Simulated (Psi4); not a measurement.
# CH3Br (bromomethane) at HF/cc-pVTZ

Aim: the vertical singlet–triplet gap of CH3Br (bromomethane) at HF/cc-pVTZ, from 2 runs. 

The results are computed with Psi4 1.11.

2 further runs of the same task are left out: 2 set aside as unsound or not needed.

**Measured values to compare with.**

From NIST CCCBDB, for the gas: dipole moment 1.81 D.

The results are compared with them further down.

## (1) The molecule

CH3Br has 5 atoms, charge 0, and is taken as a singlet. As SMILES, `CBr`. The coordinates come from a PBE0-D4/def2-TZVP relaxation.

Bond lengths: C1–Br2 1.933 Å, C1–H3 1.086 Å, C1–H4 1.086 Å, C1–H5 1.086 Å. Angles: Br2–C1–H3 108.0°, Br2–C1–H4 108.0°, Br2–C1–H5 108.0°, H3–C1–H4 110.9°, H3–C1–H5 110.9°, H4–C1–H5 110.9°.

## (2) The energy at HF/cc-pVTZ

File input.json:

```json
{
  "schema_name": "qcschema_input",
  "schema_version": 1,
  "molecule": {
    "schema_name": "qcschema_molecule",
    "schema_version": 2,
    "symbols": ["C", "Br", "H", "H", "H"],
    "geometry": [-0.20087789, 0.23357015, 0.16705179, 1.89180482, -2.2003971, -1.57451981, 0.97604354, 1.84002633, 0.66386079, -0.95676834, -0.66915202, 1.84815215, -1.71020214, 0.79595264, -1.10454492],
    "molecular_charge": 0,
    "molecular_multiplicity": 1,
    "fix_symmetry": "c1",
    "fix_com": true,
    "fix_orientation": true
  },
  "driver": "energy",
  "model": {
    "method": "scf",
    "basis": "cc-pVTZ"
  },
  "keywords": {
    "puream": true,
    "e_convergence": 1e-09,
    "d_convergence": 1e-08,
    "scf_type": "pk",
    "scf_properties": ["LOWDIN_CHARGES", "QUADRUPOLE", "WIBERG_LOWDIN_INDICES"]
  }
}
```

Run with:

```
$ psi4 --qcschema input.json -n 1 --memory 1600MB
```

stdout:

```text
[...]
  Running in c1 symmetry.
[...]
  Nuclear repulsion =   89.459743218934321
[...]
  Multiplicity = 1
[...]
  Nalpha       = 22
  Nbeta        = 22
[...]
    Number of basis functions: 115
[...]
   @RHF iter   1: -2611.92206854190272   -1.91702e+00   7.96614e-03 DIIS/ADIIS
[...]
   @RHF iter  10: -2612.09218937710602   -3.54703e-11   4.00365e-09 DIIS
[...]
    Orbital Energies [Eh]
    ---------------------
    Doubly Occupied:
       1A   -490.010282     2A    -65.150730     3A    -58.505953
       4A    -58.504575     5A    -58.504575     6A    -11.288401
       7A     -9.824566     8A     -7.436142     9A     -7.429435
      10A     -7.429435    11A     -3.179690    12A     -3.176227
      13A     -3.176227    14A     -3.167632    15A     -3.167632
      16A     -1.062104    17A     -0.896147    18A     -0.611656
      19A     -0.611616    20A     -0.506399    21A     -0.401017
      22A     -0.401013
[...]
  @RHF Final Energy: -2612.09218937710602
   => Energetics <=
    Nuclear Repulsion Energy =             89.4597432189343209
    One-Electron Energy =               -3814.2209552789054214
    Two-Electron Energy =                1112.6690226828654886
    Total Energy =                      -2612.0921893771055693
[...]
 Multipole Moments:
 ------------------------------------------------------------------------------------
     Multipole            Electronic (a.u.)      Nuclear  (a.u.)        Total (a.u.)
 ------------------------------------------------------------------------------------
 L = 1.  Multiply by 2.5417464519 to convert [e a0] to [Debye]
 Dipole X            :        -63.7977205           63.3169744           -0.4807461
 Dipole Y            :         74.2047932          -73.6456506            0.5591426
 Dipole Z            :         53.0985023          -52.6984146            0.4000877
 Magnitude           :                                                    0.8389442
 L = 2.  Multiply by 1.3450342976 to convert [e a0^2] to [Debye ang]
 Quadrupole XX       :       -150.0743706          130.2973613          -19.7770094
 Quadrupole XY       :        145.4470067         -144.9018495            0.5451572
[...]
```

The result, in JSON:

```text
{
 "driver": "energy",
 "model": {
  "method": "scf",
  "basis": "cc-pVTZ"
 },
 "success": true,
 "return_result": -2612.092189377106,
 "properties": {
  "calcinfo_nbasis": 115,
  "calcinfo_nmo": 115,
  "calcinfo_nalpha": 22,
  "calcinfo_nbeta": 22,
  "calcinfo_natom": 5,
  "nuclear_repulsion_energy": 89.45974321893432,
  "return_energy": -2612.092189377106,
  "scf_one_electron_energy": -3814.2209552789054,
  "scf_two_electron_energy": 1112.6690226828655,
  "scf_dipole_moment": [-0.4807460836543811, 0.5591425856519123, 0.40008770809743766],
  "scf_total_energy": -2612.092189377106,
  "scf_iterations": 10
 }
}
```

It took 29 s on 1 thread of Intel Xeon Platinum 8259CL at 2.50GHz (Skylake/Cascade Lake), shared host; peak memory 1.3 GiB.

## (3) The triplet, same level

File ch3br.json:

```json
{
  "schema_name": "qcschema_input",
  "schema_version": 1,
  "molecule": {
    "schema_name": "qcschema_molecule",
    "schema_version": 2,
    "symbols": ["C", "Br", "H", "H", "H"],
    "geometry": [-0.20087789, 0.23357015, 0.16705179, 1.89180482, -2.2003971, -1.57451981, 0.97604354, 1.84002633, 0.66386079, -0.95676834, -0.66915202, 1.84815215, -1.71020214, 0.79595264, -1.10454492],
    "molecular_charge": 0,
    "molecular_multiplicity": 3,
    "fix_symmetry": "c1",
    "fix_com": true,
    "fix_orientation": true
  },
  "driver": "energy",
  "model": {
    "method": "hf",
    "basis": "cc-pVTZ"
  },
  "keywords": {
    "reference": "uhf",
    "puream": true,
    "e_convergence": 1e-09,
    "d_convergence": 1e-08,
    "scf_type": "pk",
    "maxiter": 100,
    "scf_properties": ["MAYER_INDICES", "QUADRUPOLE", "DIPOLE"]
  }
}
```

Run with:

```
$ psi4 --qcschema ch3br.json -n 1 --memory 1600MB
```

stdout:

```text
[...]
  Running in c1 symmetry.
[...]
  Nuclear repulsion =   89.459743218934321
[...]
  Multiplicity = 3
[...]
  Nalpha       = 23
  Nbeta        = 21
[...]
    Number of basis functions: 115
[...]
   @UHF iter   1: -2611.69426544675071   -1.68921e+00   7.82361e-03 ADIIS/DIIS
[...]
   @UHF iter  14: -2611.88811425853009   -2.77396e-11   8.69294e-09 DIIS
[...]
   @S^2 Observed:                2.018914654E+00
[...]
    Orbital Energies [Eh]
    ---------------------
    Alpha Occupied:
       1A   -490.075940     2A    -65.214294     3A    -58.573470
       4A    -58.568599     5A    -58.566298     6A    -11.210157
       7A     -9.892798     8A     -7.513662     9A     -7.495617
      10A     -7.490683    11A     -3.250130    12A     -3.245328
      13A     -3.241026    14A     -3.230886    15A     -3.229361
      16A     -1.128277    17A     -0.927613    18A     -0.608939
      19A     -0.587453    20A     -0.577559    21A     -0.508096
      22A     -0.453390    23A     -0.189345
    Alpha Virtual:
      24A      0.155121    25A      0.205600    26A      0.209337
[...]
  @UHF Final Energy: -2611.88811425853009
   => Energetics <=
    Nuclear Repulsion Energy =             89.4597432189343209
    One-Electron Energy =               -3812.3761297957639727
    Two-Electron Energy =                1111.0282723182995142
    Total Energy =                      -2611.8881142585300950
  UHF NO Occupations:
  HONO-2 :   21  A 1.9960154
  HONO-1 :   22  A 1.0000000
[...]
 Multipole Moments:
 ------------------------------------------------------------------------------------
     Multipole            Electronic (a.u.)      Nuclear  (a.u.)        Total (a.u.)
 ------------------------------------------------------------------------------------
 L = 1.  Multiply by 2.5417464519 to convert [e a0] to [Debye]
 Dipole X            :        -63.3811555           63.3169744           -0.0641811
 Dipole Y            :         73.7240222          -73.6456506            0.0783715
 Dipole Z            :         52.7589309          -52.6984146            0.0605163
 Magnitude           :                                                    0.1179980
 L = 2.  Multiply by 1.3450342976 to convert [e a0^2] to [Debye ang]
 Quadrupole XX       :       -150.4536836          130.2973613          -20.1563224
 Quadrupole XY       :        147.1149074         -144.9018495            2.2130580
[...]
```

The result, in JSON:

```text
{
 "driver": "energy",
 "model": {
  "method": "hf",
  "basis": "cc-pVTZ"
 },
 "success": true,
 "return_result": -2611.88811425853,
 "properties": {
  "calcinfo_nbasis": 115,
  "calcinfo_nmo": 115,
  "calcinfo_nalpha": 23,
  "calcinfo_nbeta": 21,
  "calcinfo_natom": 5,
  "nuclear_repulsion_energy": 89.45974321893432,
  "return_energy": -2611.88811425853,
  "scf_one_electron_energy": -3812.376129795764,
  "scf_two_electron_energy": 1111.0282723182995,
  "scf_dipole_moment": [-0.06418107080188662, 0.07837151272188692, 0.06051626651761666],
  "scf_total_energy": -2611.88811425853,
  "scf_iterations": 14
 }
}
```

Run time: 30 s. Hardware: 1 thread of Intel Xeon Platinum 8259CL at 2.50GHz (Skylake/Cascade Lake), shared host; peak memory 1.3 GiB.

## (4) Summary of results

At HF/cc-pVTZ:

| quantity | value |
| --- | --- |
| singlet: total energy | -2612.09219 Eh |
| singlet: dipole moment | 2.13 D |
| singlet: HOMO energy | -10.91 eV |
| singlet: LUMO energy | 3.24 eV |
| singlet: HOMO–LUMO gap | 14.15 eV |
| triplet: total energy | -2611.88811 Eh |
| triplet: dipole moment | 0.30 D |
| triplet: HOMO energy (highest over α and β) | -5.15 eV |
| triplet: LUMO energy (lowest over α and β) | -1.25 eV |
| triplet: ⟨S²⟩ | 2.019 |
| vertical energy of the triplet above the singlet | 5.553 eV |

What this shows: At this shape the triplet lies 5.55 eV (128 kcal/mol) above the singlet. At HF/cc-pVTZ: Experiment gives 1.81 D for the dipole moment (NIST CCCBDB), so the computed value is 0.32 D (18 %) too high.
